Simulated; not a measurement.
# AsH3O (singlet): one geometry, many settings at a displaced geometry (v2)

Aim: run AsH3O (singlet) at one geometry under a spread of methods and options, and see what each costs and gives.

Computed with an electronic-structure code, Gaussian basis. Level: the settings change from run to run.

16 further runs of the same task are left out: 5 for a known fault of the program, 4 that didn't finish, 7 set aside as unsound or not needed.

### 1 The system

The geometry is a PBE0/def2-TZVP stationary point (not a proven minimum) with its atoms shifted at random (size 0.100 Å). No spin-orbit coupling is included. The filled d shell of As may be among the frozen orbitals whatever the setting's name suggests; the logs give the count.

5 atoms, charge 0, spin multiplicity 1.

Atoms are counted from 1 here; the program's logs count them from 0.

Bond lengths: O1–As2 1.797 Å, O1–H3 0.987 Å, As2–H4 1.590 Å, As2–H5 1.437 Å. Angles: As2–O1–H3 106.9°, O1–As2–H4 91.6°, O1–As2–H5 104.5°, H4–As2–H5 98.2°.

### 2 CCSD(T)/6-31G

The input, in.yaml:

```yaml
crystal:
  periodic: [false, false, false]
  atoms:
    - {symbol: O, position_ang: [0.133651, 0.163701, 1.457591]}
    - {symbol: As, position_ang: [-0.031223, -0.048868, -0.318978]}
    - {symbol: H, position_ang: [0.045397, -0.732000, 1.863426]}
    - {symbol: H, position_ang: [1.220857, 0.892533, -0.593653]}
    - {symbol: H, position_ang: [-1.066906, 0.873397, -0.696536]}
basis:
  gaussian: {orbitals: 6-31G}
magnetization: {spin_polarized: false}
hamiltonian: {xc: {name: r2SCAN}}
correlation: {method: ccsd_t, electrons: outside_noble_gas}
```

Launch:

```bash
$ dft run in.yaml --threads 1 --pin off --events-out ev --progress --plain --max-ram 2393MiB
```

What it wrote:

```text
Functional definition: r2SCAN
  name "r2SCAN"
  cite "Furness, Kaplan, Ning, Perdew & Sun, J. Phys. Chem. Lett. 11, 8208 (2020) doi:10.1021/acs.jpclett.0c02405"
  cite "Furness, Kaplan, Ning, Perdew & Sun, J. Phys. Chem. Lett. 11, 9248 (2020) doi:10.1021/acs.jpclett.0c03077"
  parent r2scan
  parameter k0 = 0.174
  parameter k1 = 0.065
  parameter a1 = 4.9479
  exchange = r2scan_x(k0 = k0, k1 = k1, a1 = a1)
  correlation = r2scan_c
424 factors; integrals over basis functions are off by at most 3.8e-4 eV
mean field evaluation 1: about -62920.0151 eV, gradient 4.8e1 eV
mean field evaluation 2: about -62920.0073 eV, gradient 4.8e1 eV
mean field evaluation 4: about -62923.9235 eV, gradient 6.3e0 eV
mean field evaluation 8: about -62924.1166 eV, gradient 1.5e-1 eV
mean field evaluation 16: about -62924.1167 eV, gradient 3.2e-6 eV
mean field -62924.11665784 eV, -2312.4186356775 hartree, gradient 3.2e-6 eV, S^2 0.000000; 0 other end points of the search recorded, 0 dependent functions left out
15 core orbitals not correlated: weight in the atoms' cores, before any rotation towards them, 0.997 or more for the frozen orbitals, at most 0.001 for the correlated occupied ones
reference -62868.36530146 eV, -2310.3698111202 hartree; 7, 7 occupied and 22, 22 virtual orbitals, 424 factors
second order -5.43922577 eV of doubles, -0.29463913 eV of singles
cycle   1  -5.64293691 eV  change    7.7e-2 eV  update   8.1e-2
cycle   2  -5.86327300 eV  change   -2.2e-1 eV  update   3.2e-2
cycle   3  -5.95995584 eV  change   -9.7e-2 eV  update   1.1e-2
cycle   4  -5.96077369 eV  change   -8.2e-4 eV  update   2.6e-3
cycle   5  -5.96240587 eV  change   -1.6e-3 eV  update   9.2e-4
cycle   6  -5.96259072 eV  change   -1.8e-4 eV  update   2.7e-4
cycle   7  -5.96247494 eV  change    1.2e-4 eV  update   1.1e-4
cycle   8  -5.96247876 eV  change   -3.8e-6 eV  update   3.8e-5
cycle   9  -5.96248936 eV  change   -1.1e-5 eV  update   1.3e-5
perturbative correction -0.11102908 eV, -0.0040802433 hartree
Total energy: -62874.43881990 eV, -2310.5930088060 hartree
```

Wall time 4.4 s (1 thread of AMD EPYC, shared host).

From the report: correlation -6.0735 eV; T1 0.015; largest double amplitude 0.05. The orbitals are Kohn-Sham ones, so correlation energy and T1 don't compare with those on Hartree-Fock orbitals.

### 3 MP2 on RHF/cc-pVDZ

Changes to in.yaml since step 2:

```diff
@@ -9,5 +9,5 @@
 basis:
-  gaussian: {orbitals: 6-31G}
+  gaussian: {orbitals: cc-pVDZ}
 magnetization: {spin_polarized: false}
-hamiltonian: {xc: {name: r2SCAN}}
-correlation: {method: ccsd_t, electrons: outside_noble_gas}
+hamiltonian: {pseudopotentials: {relativity: scalar}}
+correlation: {method: mp2, electrons: outside_noble_gas}
```

The command is unchanged.

What it wrote:

```text
Functional definition: HF
  name "HF"
  cite "Fock, Z. Phys. 61, 126 (1930) doi:10.1007/BF01340294"
  parent pbe
  exchange = exact_x
  correlation = 0
586 factors; integrals over basis functions are off by at most 1.2e-3 eV
mean field evaluation 1: about -63406.2997 eV, gradient 3.0e1 eV
mean field evaluation 2: about -63406.3201 eV, gradient 3.0e1 eV
mean field evaluation 4: about -63408.1678 eV, gradient 2.1e0 eV
mean field evaluation 8: about -63408.1875 eV, gradient 1.0e-4 eV
mean field -63408.18753667 eV, -2330.2079123595 hartree, gradient 2.2e-6 eV, S^2 0.000000; 0 other end points of the search recorded, 0 dependent functions left out
15 core orbitals not correlated: weight in the atoms' cores, before any rotation towards them, 0.999 or more for the frozen orbitals, at most 0.001 for the correlated occupied ones
reference -63408.18753667 eV, -2330.2079123595 hartree; 7, 7 occupied and 34, 34 virtual orbitals, 586 factors
second order -8.36771730 eV of doubles, -0.00000000 eV of singles
Total energy: -63416.55525397 eV, -2330.5154202984 hartree
Relativity: scalar
```

It took 1.6 s on 1 thread of AMD EPYC, shared host.

### 4 CCSD/cc-pVDZ

Changes to in.yaml since step 3:

```diff
@@ -9,5 +9,6 @@
 basis:
-  gaussian: {orbitals: cc-pVDZ}
-magnetization: {spin_polarized: false}
-hamiltonian: {pseudopotentials: {relativity: scalar}}
-correlation: {method: mp2, electrons: outside_noble_gas}
+  gaussian: {orbitals: cc-pVDZ, point_charges: [{charge: -0.50, position_ang: [4.539, 0.813, 0.686]}]}
+magnetization: {spin_polarized: true, initial_magnetization: 0}
+hamiltonian: {xc: {name: PBE0}}
+correlation: {method: ccsd, electrons: outside_noble_gas, diis_vectors: 2}
+scf: {omitted_lower_state_checks: [cluster_reference]}
```

Launched as before.

What it wrote:

```text
Functional definition: PBE0
  name "PBE0"
  cite "Adamo & Barone, J. Chem. Phys. 110, 6158 (1999) doi:10.1063/1.478522"
  cite "Perdew, Burke & Ernzerhof, Phys. Rev. Lett. 77, 3865 (1996) doi:10.1103/PhysRevLett.77.3865"
  parent pbe
  parameter a = 0.25
  parameter kappa = 0.804
  parameter beta = 0.06672455060314922
  exchange = (1 - a)*pbe_x(kappa = kappa, mu = beta*pi^2/3) + a*exact_x
  correlation = pbe_c(beta = beta)
these checks for a lower state are left out or cut short: cluster_reference
585 factors; integrals over basis functions are off by at most 1.2e-3 eV
mean field evaluation 1: about -62923.0012 eV, gradient 3.0e1 eV
mean field evaluation 2: about -62923.0441 eV, gradient 3.0e1 eV
mean field evaluation 4: about -62926.1281 eV, gradient 3.0e0 eV
mean field evaluation 8: about -62926.1859 eV, gradient 2.2e-2 eV
mean field evaluation 16: about -62926.1859 eV, gradient 2.6e-6 eV
mean field -62926.18590027 eV, -2312.4946789340 hartree, gradient 2.7e-6 eV, S^2 0.000000; 0 other end points of the search recorded, 0 dependent functions left out
15 core orbitals not correlated: weight in the atoms' cores, before any rotation towards them, 0.999 or more for the frozen orbitals, at most 0.001 for the correlated occupied ones
reference -62878.43687602 eV, -2310.7399346585 hartree; 7, 7 occupied and 34, 34 virtual orbitals, 585 factors
second order -8.68751891 eV of doubles, -0.23581236 eV of singles
cycle   1  -8.98165747 eV  change   -6.7e-2 eV  update   8.0e-2
cycle   2  -9.23234007 eV  change   -2.5e-1 eV  update   2.9e-2
cycle   3  -9.31744731 eV  change   -8.5e-2 eV  update   1.0e-2
cycle   4  -9.31791434 eV  change   -4.7e-4 eV  update   2.3e-3
cycle   5  -9.32009080 eV  change   -2.2e-3 eV  update   7.7e-4
cycle   6  -9.31919215 eV  change    9.0e-4 eV  update   3.1e-4
cycle   7  -9.31903435 eV  change    1.6e-4 eV  update   1.3e-4
cycle   8  -9.31885112 eV  change    1.8e-4 eV  update   5.8e-5
cycle   9  -9.31882422 eV  change    2.7e-5 eV  update   2.4e-5
cycle  10  -9.31879861 eV  change    2.6e-5 eV  update   1.1e-5
cycle  11  -9.31879909 eV  change   -4.8e-7 eV  update   4.8e-6
Total energy: -62887.75567511 eV, -2311.0823942086 hartree
Checks for a lower state left out: cluster_reference
```

Wall time 7 s (1 thread of AMD EPYC, shared host).

From the report: ⟨S²⟩ of the determinant 0.000 (pure singlet: 0.00); correlation -9.3188 eV; T1 0.011; largest double amplitude 0.05. The orbitals are Kohn-Sham ones, so correlation energy and T1 don't compare with those on Hartree-Fock orbitals.

### 5 CASSCF(6,4)/6-31G*

The input, in.yaml:

```yaml
crystal:
  periodic: [false, false, false]
  atoms:
    - {symbol: O, position_ang: [0.133651, 0.163701, 1.457591]}
    - {symbol: As, position_ang: [-0.031223, -0.048868, -0.318978]}
    - {symbol: H, position_ang: [0.045397, -0.732000, 1.863426]}
    - {symbol: H, position_ang: [1.220857, 0.892533, -0.593653]}
    - {symbol: H, position_ang: [-1.066906, 0.873397, -0.696536]}
basis:
  gaussian: {orbitals: "6-31G*"}
correlation: {active_space: {window: {electrons: 6, orbitals: 4}, states: [{multiplicity: 1, weights: [1, 1]}, {multiplicity: 3, weights: [1]}]}}
accuracy: high
```

The command is unchanged.

What it wrote:

```text
Functional definition: HF
  name "HF"
  cite "Fock, Z. Phys. 61, 126 (1930) doi:10.1007/BF01340294"
  parent pbe
  exchange = exact_x
  correlation = 0
1054 factors; integrals over basis functions are off by at most 3.9e-9 eV
mean field evaluation 1: about -62869.4421 eV, gradient 3.0e1 eV
mean field evaluation 2: about -62869.4742 eV, gradient 3.0e1 eV
mean field evaluation 4: about -62871.3268 eV, gradient 2.1e0 eV
mean field evaluation 8: about -62871.3484 eV, gradient 1.8e-1 eV
mean field -62871.34851128 eV, -2310.4794420589 hartree, gradient 3.7e-8 eV, S^2 0.000000; 0 other end points of the search recorded, 0 dependent functions left out
reference -62871.34851128 eV, -2310.4794420589 hartree; 22, 22 occupied and 34, 34 virtual orbitals, 1054 factors
state -62871.44749840 eV, -2310.4830797686 hartree
state -62865.21325829 eV, -2310.2539756700 hartree
state -62866.91971243 eV, -2310.3166867031 hartree
Total energy: -62867.86015637 eV, -2310.3512473806 hartree
```

Wall time 9.5 s (1 thread of AMD EPYC, shared host).

From the report: 16 determinants; active occupations (of the averaged states) 2.00, 1.99, 1.34, 0.67.

### 6 BCCD(T) on RHF/6-31G*

Changes to in.yaml since step 5:

```diff
@@ -10,3 +10,5 @@
   gaussian: {orbitals: "6-31G*"}
-correlation: {active_space: {window: {electrons: 6, orbitals: 4}, states: [{multiplicity: 1, weights: [1, 1]}, {multiplicity: 3, weights: [1]}]}}
+magnetization: {spin_polarized: false}
+correlation: {method: bccd_t, electrons: outside_noble_gas}
 accuracy: high
+scf: {omitted_lower_state_checks: [cluster_reference]}
```

The command is unchanged.

What it wrote:

```text
Functional definition: HF
  name "HF"
  cite "Fock, Z. Phys. 61, 126 (1930) doi:10.1007/BF01340294"
  parent pbe
  exchange = exact_x
  correlation = 0
these checks for a lower state are left out or cut short: cluster_reference
1054 factors; integrals over basis functions are off by at most 3.9e-9 eV
mean field evaluation 1: about -62869.4421 eV, gradient 3.0e1 eV
mean field evaluation 2: about -62869.4742 eV, gradient 3.0e1 eV
mean field evaluation 4: about -62871.3268 eV, gradient 2.1e0 eV
mean field evaluation 8: about -62871.3484 eV, gradient 1.8e-1 eV
mean field -62871.34851128 eV, -2310.4794420589 hartree, gradient 3.7e-8 eV, S^2 0.000000; 0 other end points of the search recorded, 0 dependent functions left out
15 core orbitals not correlated: weight in the atoms' cores, before any rotation towards them, 0.999 or more for the frozen orbitals, at most 0.000 for the correlated occupied ones
reference -62871.34851128 eV, -2310.4794420589 hartree; 7, 7 occupied and 34, 34 virtual orbitals, 1054 factors
second order -7.70986243 eV of doubles, -0.00000000 eV of singles
cycle   1  -8.02434982 eV  change   -3.1e-1 eV  update   7.7e-2
cycle   2  -8.26666579 eV  change   -2.4e-1 eV  update   2.6e-2
cycle   3  -8.34080866 eV  change   -7.4e-2 eV  update   1.5e-2
cycle   4  -8.33628750 eV  change    4.5e-3 eV  update   3.5e-3
cycle   5  -8.33519001 eV  change    1.1e-3 eV  update   1.4e-3
cycle   6  -8.33523479 eV  change   -4.5e-5 eV  update   4.6e-4
cycle   7  -8.33497597 eV  change    2.6e-4 eV  update   1.4e-4
cycle   8  -8.33492598 eV  change    5.0e-5 eV  update   4.6e-5
cycle   9  -8.33495591 eV  change   -3.0e-5 eV  update   1.5e-5
cycle  10  -8.33495455 eV  change    1.4e-6 eV  update   5.3e-6
cycle  11  -8.33495791 eV  change   -3.4e-6 eV  update   2.3e-6
cycle  12  -8.33495843 eV  change   -5.2e-7 eV  update   7.4e-7
cycle  13  -8.33495916 eV  change   -7.3e-7 eV  update   3.3e-7
cycle  14  -8.33495919 eV  change   -3.3e-8 eV  update   1.2e-7
cycle  15  -8.33495910 eV  change    9.9e-8 eV  update   5.0e-8
cycle  16  -8.33495909 eV  change    1.7e-9 eV  update   3.1e-8
cycle  17  -8.33495910 eV  change   -4.0e-9 eV  update   2.3e-8
cycle  18  -8.33495903 eV  change    6.9e-8 eV  update   1.0e-7
cycle  19  -8.33495904 eV  change   -1.3e-8 eV  update   2.8e-8
cycle  20  -8.33495904 eV  change    5.8e-9 eV  update   8.3e-9
cycle  21  -8.33495904 eV  change   -1.5e-9 eV  update   3.2e-9
cycle  22  -8.33495904 eV  change   1.7e-10 eV  update   1.3e-9
perturbative correction -0.19754172 eV, -0.0072595244 hartree
Total energy: -62879.88101204 eV, -2310.7930056783 hartree
Checks for a lower state left out: cluster_reference
```

Wall time 6.5 s (1 thread of AMD EPYC, shared host).

From the report: correlation -8.5325 eV; largest double amplitude 0.05.

(Continued in part 2 of 2.)
